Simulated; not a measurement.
# Sn3W: one candidate of a structure search, part 3 of 3

Aim: relax a trial structure of Sn3W and see where it ends.

DFT PBE, scalar-relativistic, plane waves, PAW. The steps go on from the part before.

## (4) Full relaxation

The end of the coarse run is made exact in the group found at a tolerance of 0.06 Å and reduced to its primitive cell.

Input file input.yaml:

```yaml
crystal:
  lattice:
    - [4.4548977598, 0.0, 0.0]
    - [0.0, 4.4548977598, 0.0]
    - [0.0, 0.0, 4.4548977598]
  atoms:
    - { symbol: Sn, position: [0.0, 0.5, 0.5] }
    - { symbol: Sn, position: [0.5, 0.0, 0.5] }
    - { symbol: Sn, position: [0.5, 0.5, 0.0] }
    - { symbol: W, position: [0.0, 0.0, 0.0] }
basis:
  ecutwfc: 420
kpoints:
  mp_grid: { grid: [10, 10, 10] }
hamiltonian:
  xc: pbe
scf:
  occupations: { method: gaussian, width: 0.1 }
output:
  forces: true
  stress: true
  eigenvalues: true
relax:
  adjacent_minimum: "off"
  f_tol: 0.01
  max_steps: 80
  cell: { stress_tol: 0.05 }
```

Command:

```sh
$ dft run input.yaml --threads 1 --pin off --max-ram 2560MiB --backend cpu --events-out ev --progress --plain --runs-dir out
```

The program printed:

```text
Warning: RAYON_NUM_THREADS=1 ignored (pool sized by the plan → 1); use --threads N
Engine: dft, x86_64-unknown-linux-gnu
Pseudopotentials: kind: paw
Pseudopotential: Sn, paw, valence charge 14, recommended cutoff 420 eV (normal), Sn.paw
Pseudopotential: W, paw, valence charge 14, recommended cutoff 420 eV (normal), W.paw
Functional definition: PBE
  parameter kappa = 0.804
  parameter beta = 0.06672455060314922
  exchange = pbe_x(kappa = kappa, mu = beta*pi^2/3)
  correlation = pbe_c(beta = beta)
Crystal: 4 atoms, lattice volume = 88.412 Å³
Basis set: ecut = 420 eV, 1743 PW (Γ), exchange–correlation on 60×60×60 points (8 copies of the dense FFT grid, shifted against one another)
Bands: 34, of which v1, the nominal top of the filled ones, is band 28 counted from 1 (27 counted from 0)
Symmetry: 48 space group operations
Space group: Pm-3m (ITA 221), of the structure as read, at distance tolerance 4.5e-5 Å
k-points: 56 of 1000
Non-local potential: Sn, projectors of the file, l = 0: 2, l = 1: 2, l = 2: 2, l = 3: 2
Non-local potential: W, projectors of the file, l = 0: 3, l = 1: 2, l = 2: 2, l = 3: 1
PAW form: soft (Blöchl's): semilocal exchange-correlation on the pseudo side does not see the compensation charge
PAW one-centre angular grid: Sn, 590 points (default); XC on 64 Gauss nodes
PAW one-centre angular grid: W, 590 points (default); XC on 64 Gauss nodes
Initial density: superposition of atomic densities (neutral atoms: chi_scale 0, normalization atom), corrected by the library's trained network
Initial wavefunctions: pseudopotential atomic-orbital guess
Functional: x = pbe(κ = 0.804, μ = 0.2195149727645171), c = pbe(β = 0.06672455060314922)
SCF iter   1: F=—  HF=-28453.963675 eV  |F-HF|=—  |Δ(HF+E_count)|=         —  Δρ=4.22e-3  dr2=7.66e-3  ethr=1.77e-3  ⟨swp⟩=6.6  Hψ=7921  notcnv=0
preconditioner: auto → Kerker (q_TF=auto, 2.528 Å⁻¹)  [metal: Δε(μ)=0.009 eV  Ē_g=17.127 eV  σ=0.100 eV  W_gap=0.05  n_scr=26 (ndim 8)  ℏωp=27.4 eV  f_vac=0.000  D(μ)=4.36/eV (n_scr^D=32)]
SCF iter   2: F=—  HF=-28453.963833 eV  |F-HF|=—  |Δ(HF+E_count)|=   1.59e-4  Δρ=2.46e-3  dr2=3.10e-3  ethr=1.37e-5  ⟨swp⟩=1.8  Hψ=2572  notcnv=0
SCF iter   3: F=—  HF=-28453.963598 eV  |F-HF|=—  |Δ(HF+E_count)|=   2.35e-4  Δρ=2.91e-4  dr2=1.81e-4  ethr=5.54e-6  ⟨swp⟩=2.0  Hψ=2328  notcnv=0
SCF iter   4: F=—  HF=-28453.963573 eV  |F-HF|=—  |Δ(HF+E_count)|=   2.54e-5  Δρ=9.56e-5  dr2=1.16e-5  ethr=3.24e-7  ⟨swp⟩=2.9  Hψ=3354  notcnv=0
SCF iter   5: F=—  HF=-28453.963553 eV  |F-HF|=—  |Δ(HF+E_count)|=   2.03e-5  Δρ=3.55e-5  dr2=1.93e-6  ethr=2.07e-8  ⟨swp⟩=2.0  Hψ=3080  notcnv=0
SCF iter   6: F=—  HF=-28453.963552 eV  |F-HF|=—  |Δ(HF+E_count)|=   7.12e-8  Δρ=1.26e-5  dr2=1.68e-7  ethr=3.44e-9  ⟨swp⟩=1.9  Hψ=2072  notcnv=0
SCF iter   7: F=-28453.963552 eV  HF=-28453.963552 eV  |F-HF|=1.50e-9  |Δ(HF+E_count)|=   1.01e-8  Δρ=2.26e-6  dr2=5.05e-9  ethr=1.79e-10  ⟨swp⟩=8.3  Hψ=7246  notcnv=0
SCF 1 converged in 7 iterations: F = -28453.963552 eV  dr2 = 5.05e-9
relax step   1: F+E_penalty+E_count = -28453.96355242 eV  Δ(F+E_penalty+E_count) = +0.000e0 eV  max|allowed force component| = 3.872e-29 eV/Å  Δτ_max = 0.0000 Å  P = +0.787 GPa  Ω = 88.412 Å³  (7 SCF iters, dr2 threshold 1.00e-7 eV, accepted)
Crystal: 4 atoms, lattice volume = 90.091 Å³
Basis set: ecut = 420 eV, 1791 PW (Γ), exchange–correlation on 60×60×60 points (8 copies of the dense FFT grid, shifted against one another)
Initial density: handed on by an earlier stage of this run
Initial wavefunctions: those handed on with the density
iter 1 solved again at ethr=3.20e-6 eV; its pass at ethr=3.10e-3 eV (dr2=1.79e-3 eV) is discarded
SCF iter   1: F=—  HF=-28453.962807 eV  |F-HF|=—  |Δ(HF+E_count)|=         —  Δρ=8.80e-4  dr2=1.85e-3  ethr=3.20e-6  ⟨swp⟩=3.0  Hψ=9592  notcnv=0
preconditioner: auto → Kerker (q_TF=auto, 2.520 Å⁻¹)  [metal: Δε(μ)=0.009 eV  Ē_g=17.057 eV  σ=0.100 eV  W_gap=0.05  n_scr=26 (ndim 8)  ℏωp=27.1 eV  f_vac=0.000  D(μ)=4.56/eV (n_scr^D=32)]
SCF iter   2: F=—  HF=-28453.962648 eV  |F-HF|=—  |Δ(HF+E_count)|=   1.59e-4  Δρ=4.95e-4  dr2=5.78e-4  ethr=3.20e-6  ⟨swp⟩=1.0  Hψ=1904  notcnv=0
SCF iter   3: F=—  HF=-28453.962571 eV  |F-HF|=—  |Δ(HF+E_count)|=   7.72e-5  Δρ=7.16e-5  dr2=8.95e-6  ethr=1.03e-6  ⟨swp⟩=1.8  Hψ=2037  notcnv=0
SCF iter   4: F=—  HF=-28453.962553 eV  |F-HF|=—  |Δ(HF+E_count)|=   1.83e-5  Δρ=1.91e-5  dr2=4.16e-7  ethr=1.60e-8  ⟨swp⟩=3.0  Hψ=3507  notcnv=0
iter 5 did not close the SCF: its close was put off for the readings that it lacked (scf_convergence_deferred on its scf_iter line)
SCF iter   5: F=-28453.962553 eV  HF=-28453.962553 eV  |F-HF|=4.20e-9  |Δ(HF+E_count)|=   1.80e-7  Δρ=4.19e-6  dr2=2.09e-8  ethr=7.43e-10  ⟨swp⟩=2.2  Hψ=2654  notcnv=0
SCF iter   6: F=-28453.962553 eV  HF=-28453.962553 eV  |F-HF|=6.29e-10  |Δ(HF+E_count)|=  2.07e-10  Δρ=1.21e-6  dr2=1.83e-9  ethr=3.73e-11  ⟨swp⟩=1.8  Hψ=5956  notcnv=0
SCF 2 converged in 6 iterations: F = -28453.962553 eV  dr2 = 1.83e-9
relax step   2: F+E_penalty+E_count = -28453.96255267 eV  Δ(F+E_penalty+E_count) = +9.997e-4 eV  max|allowed force component| = 1.540e-29 eV/Å  Δτ_max = 0.0000 Å  P = -0.840 GPa  Ω = 90.091 Å³  energy of the carried Pulay correction = -5.623e-4 eV  (6 SCF iters, dr2 threshold 4.00e-7 eV, rejected (line search))
Crystal: 4 atoms, lattice volume = 89.216 Å³
iter 1 solved again at ethr=8.56e-7 eV; its pass at ethr=3.10e-3 eV (dr2=4.79e-4 eV) is discarded
SCF iter   1: F=—  HF=-28453.965277 eV  |F-HF|=—  |Δ(HF+E_count)|=         —  Δρ=4.45e-4  dr2=4.60e-4  ethr=8.56e-7  ⟨swp⟩=3.0  Hψ=9562  notcnv=0
preconditioner: auto → Kerker (q_TF=auto, 2.525 Å⁻¹)  [metal: Δε(μ)=0.011 eV  Ē_g=17.071 eV  σ=0.100 eV  W_gap=0.06  n_scr=26 (ndim 8)  ℏωp=27.2 eV  f_vac=0.000  D(μ)=4.43/eV (n_scr^D=32)]
SCF iter   2: F=—  HF=-28453.965235 eV  |F-HF|=—  |Δ(HF+E_count)|=   4.13e-5  Δρ=2.50e-4  dr2=1.41e-4  ethr=8.21e-7  ⟨swp⟩=1.0  Hψ=1904  notcnv=0
SCF iter   3: F=—  HF=-28453.965218 eV  |F-HF|=—  |Δ(HF+E_count)|=   1.76e-5  Δρ=3.88e-5  dr2=2.85e-6  ethr=2.52e-7  ⟨swp⟩=1.7  Hψ=2011  notcnv=0
SCF iter   4: F=—  HF=-28453.965201 eV  |F-HF|=—  |Δ(HF+E_count)|=   1.65e-5  Δρ=1.13e-5  dr2=1.46e-7  ethr=5.09e-9  ⟨swp⟩=3.0  Hψ=3473  notcnv=0
SCF iter   5: F=—  HF=-28453.965201 eV  |F-HF|=—  |Δ(HF+E_count)|=   7.26e-8  Δρ=2.29e-6  dr2=6.10e-9  ethr=2.61e-10  ⟨swp⟩=2.1  Hψ=2447  notcnv=0
SCF iter   6: F=—  HF=-28453.965201 eV  |F-HF|=—  |Δ(HF+E_count)|=  2.91e-10  Δρ=6.11e-7  dr2=4.79e-10  ethr=1.09e-11  ⟨swp⟩=2.0  Hψ=2384  notcnv=0
SCF iter   7: F=-28453.965201 eV  HF=-28453.965201 eV  |F-HF|=1.46e-11  |Δ(HF+E_count)|=  2.91e-11  Δρ=1.45e-7  dr2=2.20e-11  ethr=1.00e-12  ⟨swp⟩=5.0  Hψ=6847  notcnv=0
SCF 3 converged in 7 iterations: F = -28453.965201 eV  dr2 = 2.20e-11
relax step   3: F+E_penalty+E_count = -28453.96520132 eV  Δ(F+E_penalty+E_count) = -1.649e-3 eV  max|allowed force component| = 6.114e-29 eV/Å  Δτ_max = 0.0000 Å  P = -0.015 GPa  Ω = 89.216 Å³  energy of the carried Pulay correction = -2.706e-4 eV  (7 SCF iters, accepted)
Initial wavefunctions: pseudopotential atomic-orbital guess (no wavefunctions were taken with the density)
iter 1 solved again at ethr=5.20e-8 eV; its pass at ethr=3.10e-3 eV (dr2=2.91e-5 eV) is discarded
SCF iter   1: F=—  HF=-28453.965469 eV  |F-HF|=—  |Δ(HF+E_count)|=         —  Δρ=4.43e-5  dr2=5.44e-8  ethr=5.20e-8  ⟨swp⟩=4.1  Hψ=13381  notcnv=0
preconditioner: auto → Kerker (q_TF=auto, 2.525 Å⁻¹)  [metal: Δε(μ)=0.013 eV  Ē_g=17.078 eV  σ=0.100 eV  W_gap=0.07  n_scr=26 (ndim 8)  ℏωp=27.2 eV  f_vac=0.000  D(μ)=4.44/eV (n_scr^D=32)]
SCF iter   2: F=—  HF=-28453.965459 eV  |F-HF|=—  |Δ(HF+E_count)|=   1.03e-5  Δρ=2.25e-5  dr2=1.44e-8  ethr=9.72e-11  ⟨swp⟩=2.3  Hψ=3470  notcnv=0
SCF iter   3: F=—  HF=-28453.965461 eV  |F-HF|=—  |Δ(HF+E_count)|=   1.67e-6  Δρ=2.08e-6  dr2=2.67e-10  ethr=2.58e-11  ⟨swp⟩=2.0  Hψ=3475  notcnv=0
iter 4 did not close the SCF: its close was put off for the readings that it lacked (scf_convergence_deferred on its scf_iter line)
SCF iter   4: F=-28453.965461 eV  HF=-28453.965461 eV  |F-HF|=1.13e-10  |Δ(HF+E_count)|=   1.23e-8  Δρ=2.42e-7  dr2=1.55e-11  ethr=1.00e-12  ⟨swp⟩=1.0  Hψ=1904  notcnv=0
iter 5 did not close the SCF: its close was put off for the readings that it lacked (scf_convergence_deferred on its scf_iter line)
SCF iter   5: F=-28453.965461 eV  HF=-28453.965461 eV  |F-HF|=1.46e-11  |Δ(HF+E_count)|=  1.24e-10  Δρ=2.05e-8  dr2=2.11e-13  ethr=1.00e-12  ⟨swp⟩=1.0  Hψ=1904  notcnv=0
iter 6 did not close the SCF: its close was put off for the readings that it lacked (scf_convergence_deferred on its scf_iter line)
SCF iter   6: F=-28453.965461 eV  HF=-28453.965461 eV  |F-HF|=0.00e0  |Δ(HF+E_count)|=  1.09e-11  Δρ=3.98e-9  dr2=2.63e-14  ethr=1.00e-12  ⟨swp⟩=1.0  Hψ=1904  notcnv=0
iter 7 did not close the SCF: its close was put off for the readings that it lacked (scf_convergence_deferred on its scf_iter line)
SCF iter   7: F=-28453.965461 eV  HF=-28453.965461 eV  |F-HF|=7.28e-12  |Δ(HF+E_count)|=  3.64e-12  Δρ=1.09e-9  dr2=1.22e-15  ethr=1.00e-12  ⟨swp⟩=1.0  Hψ=1904  notcnv=0
SCF iter   8: F=-28453.965461 eV  HF=-28453.965461 eV  |F-HF|=3.64e-12  |Δ(HF+E_count)|=  7.28e-12  Δρ=2.67e-10  dr2=1.28e-16  ethr=1.00e-12  ⟨swp⟩=1.9  Hψ=4184  notcnv=0
SCF 4 converged in 8 iterations: F = -28453.965461 eV  dr2 = 1.28e-16
relax step   4: F+E_penalty+E_count = -28453.96546081 eV  Δ(F+E_penalty+E_count) = -2.595e-4 eV  max|allowed force component| = 3.510e-29 eV/Å  Δτ_max = 0.0000 Å  P = -0.015 GPa  Ω = 89.216 Å³  stress off target by 1.49e-2 GPa  SCF on the basis re-selected at this cell (its energy is not comparable with the rows above)  (8 SCF iters)
basis re-selected at this cell: Δ(F+E_penalty+E_count) = -2.595e-4 eV, ΔP = +0.000 GPa vs the last step (what re-selecting the basis moved, of the pressure what is left beyond the Pulay correction that the steps carried, after the strain that the cell walked since its last selection, with what the two solves' SCF thresholds leave and, on support functions, any second-order correction that the steps lacked; it is no measure of the basis error at this ecutwfc). This SCF's stress stands 1.49e-2 GPa from its target on what of the cell is left free (relax.cell.stress_tol is 5.00e-2 GPa) and its largest allowed force component is 3.51e-29 eV/Å (relax.f_tol is 1.00e-2 eV/Å): within both
SCF converged after 8 iterations
Free energy (F): -28453.965461 eV
Harris-Foulkes:  -28453.965461 eV  (|F-HF|=3.64e-12)
Internal energy: -28453.943256 eV  (E = F + TS)
E sigma→0 (E₀):  -28453.954359 eV
Entropy (-TS):   -0.022204 eV (-5.551 meV/atom)
Fermi energy:    14.382323 eV
--- Per-component energies (eV) ---
  E_band       = -295.305473
  E_kinetic    = 1008.179075
  E_local      = -2890.631808  (includes V_loc(G=0)·N_el)
  E_nonlocal   = -92.275248
  E_hartree    = 1699.439469
  E_xc         = -1412.451183
  E_vxc        = -524.496810  (∫ρ·V_xc dr)
  E_paw        = -20974.371012  (= ΣΔE_a)
  E_vpaw       = -1194.959558  (= ΣTr[D̂ρ^β])
  E_aug_tail   = -0.000061  (compensation charges beyond the density's cutoff)
  E_ewald      = -5791.832488
  E_smearing   = -0.022204  (= −TS)
  E_closure    = 0.000000  (closes the sum)
  Σ components = -28453.965461   (vs F -28453.965461, Δ=0.00e0)
--- Forces (eV/Å), atoms counted from 1 ---
  atom   1  Sn     0.00000000    -0.00000000    -0.00000000
  atom   2  Sn     0.00000000     0.00000000    -0.00000000
  atom   3  Sn     0.00000000     0.00000000     0.00000000
  atom   4  W     -0.00000000    -0.00000000    -0.00000000
  max |Σ_I F_I| component: 6.15e-29 eV/Å
--- Stress (GPa, compression-positive) ---
       -0.014880      -0.000000      -0.000000
        0.000000      -0.014880      -0.000000
       -0.000000      -0.000000      -0.014880
  P = ⅓ Tr σ = -0.0149 GPa (-0.149 kbar)
--- Band table (eV; the first three rows and the last of 56) ---
  k-point 0: bands = ["-59.7441", "-23.9614", "-23.9614", "-23.9614", "-7.4535", "-7.4516", "-7.4516", "-7.4516", "-7.2461", "-7.2461", "-7.1728", "-7.1728", "-7.1435", "-7.1435", "-7.1435", "-7.0379", "-7.0379", "-7.0379", "-7.0006", "2.4804", "9.2491", "9.2491", "10.8191", "10.8191", "10.8191", "13.8962", "13.8962", "13.8962", "14.2418", "15.2174", "15.2174", "16.9315", "16.9315", "16.9315"]
  k-point 1: bands = ["-59.7441", "-23.9618", "-23.9614", "-23.9614", "-7.4503", "-7.4469", "-7.4422", "-7.4422", "-7.2452", "-7.2406", "-7.1778", "-7.1726", "-7.1447", "-7.1433", "-7.1433", "-7.0484", "-7.0484", "-7.0379", "-7.0053", "2.5618", "8.6409", "9.3139", "10.8442", "10.8442", "11.2264", "13.8391", "13.8391", "13.9010", "14.5639", "14.6661", "15.3496", "17.0654", "17.0654", "17.4256"]
  k-point 2: bands = ["-59.7441", "-23.9628", "-23.9614", "-23.9614", "-7.4471", "-7.4284", "-7.4150", "-7.4150", "-7.2430", "-7.2249", "-7.1920", "-7.1719", "-7.1479", "-7.1435", "-7.1435", "-7.0783", "-7.0783", "-7.0379", "-7.0190", "2.8044", "7.5769", "9.5070", "10.9060", "10.9060", "11.8224", "13.7185", "13.7457", "13.7457", "13.9134", "14.9591", "16.1730", "17.1408", "17.1408", "17.6261"]
  k-point 55: bands = ["-59.7440", "-23.9643", "-23.9643", "-23.9643", "-7.3681", "-7.3681", "-7.3681", "-7.3001", "-7.3001", "-7.3001", "-7.2740", "-7.1988", "-7.1988", "-7.1988", "-7.1037", "-7.1037", "-7.0303", "-7.0303", "-7.0303", "6.9688", "6.9688", "6.9688", "8.5916", "10.0518", "10.0518", "10.0518", "12.7899", "14.5907", "14.5907", "15.5971", "15.5971", "15.5971", "21.4707", "21.4707"]
--- Relaxed structure (3 steps of the walk, 2 accepted, 1 SCFs on fresh bases) ---
  F+E_penalty+E_count = -28453.96546081 eV   max|allowed force component| = 3.510e-29 eV/Å   (the final SCF, on the basis selected at the relaxed cell)
  cell:  # Å, volume = 89.2163 Å³
    - [4.468359939894292, -5.617295671129437e-35, -1.6049416203226965e-35]
    - [2.32716534946791e-34, 4.468359939894292, 0.0]
    - [4.81482486096809e-35, 0.0, 4.468359939894292]
  atoms:
    - { symbol: Sn, position: [-7.380839746919598e-48, 0.49999999999999994, 0.49999999999999994] }
    - { symbol: Sn, position: [0.49999999999999994, 5.3254836848587e-48, 0.49999999999999994] }
    - { symbol: Sn, position: [0.49999999999999994, 0.49999999999999994, -2.4572730553410124e-48] }
    - { symbol: W, position: [-2.3755253987979623e-47, 5.324453480064398e-48, 7.37232020316609e-48] }
```

Wall time 77 s (1 thread of Intel Xeon at 2.50GHz (Skylake/Cascade Lake), shared host); peak memory 0.47 GiB.

Step by step:

```
step  energy from step 1 (eV/cell)  largest force component (eV/Å)  pressure (GPa)  volume (Å³)
   1                        0.0000                          0.0000            0.79        88.41
   2                        0.0010                          0.0000           -0.84        90.09
   3                       -0.0016                          0.0000           -0.01        89.22
   4                       -0.0019                          0.0000           -0.01        89.22
```

Step 1 is the start. Step 4 repeats the geometry before it on a plane-wave basis chosen anew for that cell, so its energy need not be comparable with the rows above. Step 2 was tried and not accepted.

|  | before | after | change |
| --- | --- | --- | --- |
| a (Å) | 4.455 | 4.468 | +0.3 % |
| b (Å) | 4.455 | 4.468 | +0.3 % |
| c (Å) | 4.455 | 4.468 | +0.3 % |
| volume (Å³/atom) | 22.10 | 22.30 | +0.9 % |
| shortest distance (Å) | 3.150 | 3.160 | +0.3 % |
| space group (0.01 Å) | Pm-3m | Pm-3m | same |

The run keeps the 48 symmetry operations of the start, so it could not have lowered the symmetry.

## (5) Variant: chi_scale 0.3, n_extra_bands 16

Input file input.yaml:

```yaml
crystal:
  lattice:
    - [4.4683599399, 0.0, 0.0]
    - [0.0, 4.4683599399, 0.0]
    - [0.0, 0.0, 4.4683599399]
  atoms:
    - { symbol: Sn, position: [0.0, 0.5, 0.5] }
    - { symbol: Sn, position: [0.5, 0.0, 0.5] }
    - { symbol: Sn, position: [0.5, 0.5, 0.0] }
    - { symbol: W, position: [0.0, 0.0, 0.0] }
basis:
  ecutwfc: 420
kpoints:
  mp_grid: { grid: [10, 10, 10] }
hamiltonian:
  xc: pbe
scf:
  occupations: { method: gaussian, width: 0.1 }
  initial_density: { chi_scale: 0.3 }
  n_extra_bands: 16
output:
  forces: true
  eigenvalues: true
  stress: true
```

Command:

```sh
$ dft run input.yaml --threads 1 --pin off --max-ram 2560MiB --backend cpu --events-out ev --progress --plain --runs-dir out
```

The program printed, shortened:

```text
Warning: RAYON_NUM_THREADS=1 ignored (pool sized by the plan → 1); use --threads N
scf.n_extra_bands = 16 over 28 filled bands (N_el = 56.0): the run solves 44 bands
[...]
[... 4 set-up lines as earlier in the session ...]
[...]
Crystal: 4 atoms, lattice volume = 89.216 Å³
[...]
--- Forces (eV/Å), atoms counted from 1 ---
  atom   1  Sn     0.00000000    -0.00000000     0.00000000
  atom   2  Sn     0.00000000    -0.00000000     0.00000000
  atom   3  Sn     0.00000000    -0.00000000    -0.00000000
  atom   4  W      0.00000000     0.00000000     0.00000000
[...]
--- Stress (GPa, compression-positive) ---
       -0.014272      -0.000000      -0.000000
        0.000000      -0.014272       0.000000
        0.000000       0.000000      -0.014272
  P = ⅓ Tr σ = -0.0143 GPa (-0.143 kbar)
--- Band table (eV; the first three rows and the last of 56) ---
[...]
```

Run time: 20 s. Hardware: 1 thread of Intel Xeon at 2.50GHz (Skylake/Cascade Lake), shared host; peak memory 0.46 GiB.

| run | ending | energy change | pressure (GPa) | gap (eV) | force (eV/Å) | cycles | time |
| --- | --- | --- | --- | --- | --- | --- | --- |
| step 4 | converged | 0 | 0.0 | 0.00 | 0.00 | - | 77 s |
| variant | converged | 0.0 meV/atom | 0.0 | 0.00 | 0.00 | 9 | 20 s |

With the changed start and band count the energy agrees within 0.5 meV/atom.

## (6) Summary of results

What follows sums up all 3 parts. Changes of volume or cell count from the first structure of part 1.

```
                              quantity                                                                      value
symmetry at the end (tolerance 0.05 Å)                                                space group Pm-3m (No. 221)
                     conventional cell  a = 4.468 Å, b = 4.468 Å, c = 4.468 Å, α = 90.00°, β = 90.00°, γ = 90.00°
                                volume                                                              22.30 Å³/atom
     energy over the elements, grey Sn                                                              +0.88 eV/atom
                       gap on the mesh                                                               none (metal)
```

The space group Pm-3m (No. 221) is kept, and the volume per atom shrinks by 18.1 % from the first guess. The formation energy is positive, so the separate elements lie lower. No finished test with a distortion of lower symmetry is shown, so the end may be a saddle point. The runs treat W without spin-orbit coupling.
